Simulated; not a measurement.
# Ba2MgH6: normal modes

The task, for Ba2MgH6: relax the cell and get the zone-centre phonons.

Method: DFT PBEsol, scalar-relativistic, plane waves, PAW.

### Step 1. The starting structure

The structure is trigonal, space group P-3m1 (No. 164). Conventional cell: a = 5.718 Å, b = 5.718 Å, c = 4.538 Å, α = 90.00°, β = 90.00°, γ = 120.00°. Ba (site symmetry 3m) has 12 H at 2.75 to 2.87 Å as nearest neighbours. Mg (site symmetry -3m) is surrounded by 6 H at 1.97 Å. H (site symmetry m) has 1 Mg at 1.97 Å and 4 Ba at 2.75 to 2.87 Å as nearest neighbours.

Structure file:

```xyz
9
Lattice="5.7178 0.0000 0.0000 -2.8589 4.9518 0.0000 0.0000 0.0000 4.5383" Properties=species:S:1:pos:R:3 pbc="T T T"
Ba    2.8589    1.6506    1.2119
Ba    0.0000    3.3012    3.3264
Mg    0.0000    0.0000    0.0000
H     2.8589    3.2646    3.5187
H     4.2566    0.8436    3.5187
H     1.4612    0.8436    3.5187
H     0.0000    1.6872    1.0196
H    -1.3977    4.1082    1.0196
H     1.3977    4.1082    1.0196
```

The structure comes from the Materials Project (structure only).

### Step 2. A first look at the start

Contents of input.yaml:

```yaml
crystal:
  lattice:
    - [5.7178188869, 0.0, 0.0]
    - [-2.8589094435, 4.9517764103, 0.0]
    - [0.0, 0.0, 4.53831009]
  atoms:
    - { symbol: Ba, position: [0.66666667, 0.33333333, 0.26703826] }
    - { symbol: Ba, position: [0.33333333, 0.66666667, 0.73296174] }
    - { symbol: Mg, position: [0.0, 0.0, 0.0] }
    - { symbol: H, position: [0.8296344, 0.6592688, 0.77532671] }
    - { symbol: H, position: [0.8296344, 0.1703656, 0.77532671] }
    - { symbol: H, position: [0.3407312, 0.1703656, 0.77532671] }
    - { symbol: H, position: [0.1703656, 0.3407312, 0.22467329] }
    - { symbol: H, position: [0.1703656, 0.8296344, 0.22467329] }
    - { symbol: H, position: [0.6592688, 0.8296344, 0.22467329] }
basis:
  ecutwfc: 420
kpoints:
  mp_grid: { grid: [6, 6, 4] }
hamiltonian:
  xc: pbesol
scf:
  occupations: { method: gaussian, width: 0.1 }
output:
  forces: true
  stress: true
  eigenvalues: true
```

The run is started by

```bash
> dft run input.yaml --threads 2 --pin off --max-ram 5120MiB --backend cpu --events-out ev --progress --plain --runs-dir out
```

Log (excerpt; [...] marks lines left out):

```text
[...]
SCF converged after 6 iterations
Free energy (F): -13735.520159 eV
[...]
E sigma→0 (E₀):  -13735.520159 eV
Fermi energy:    6.658455 eV
[...]
--- Forces (eV/Å), atoms counted from 1 ---
  atom   1  Ba     0.00000000    -0.00000000    -0.07138761
  atom   2  Ba     0.00000000     0.00000000     0.07138761
  atom   3  Mg     0.00000000    -0.00000000     0.00000000
  atom   4  H      0.00000000    -0.11648004    -0.03088439
  atom   5  H     -0.10087468     0.05824002    -0.03088439
  atom   6  H      0.10087468     0.05824002    -0.03088439
  atom   7  H     -0.00000000     0.11648004     0.03088439
  atom   8  H      0.10087468    -0.05824002     0.03088439
[...]
--- Stress (GPa, compression-positive) ---
       -2.027760      -0.000000      -0.000000
       -0.000000      -2.027760       0.000000
        0.000000       0.000000      -2.013623
  P = ⅓ Tr σ = -2.0230 GPa (-20.230 kbar)
--- Band table (eV; the first three rows and the last of 24) ---
  k-point 0: bands = ["-68.1469", "-35.1001", "-35.0868", "-35.0868", "-21.1098", "-20.9416", "-6.5804", "-6.5804", "-6.3674", "-6.0684", "-6.0684", "-5.8895", "0.2395", "3.0413", "3.1925", "3.1925", "5.2115", "5.2115", "8.0111", "9.1666", "9.1666", "10.6278", "10.6278", "10.6831", [...]
[...]
```

Run time: 2.7 s. Hardware: 2 threads of Arm Neoverse V1, shared host; peak memory 0.41 GiB.

From the probe: pressure -2.0 GPa, largest force 0.12 eV/Å, gap on this mesh 2.71 eV. By this gap the next run takes a mesh of 6×6×6 and a smearing of 0.02 eV.

[end of part 1 of 3]
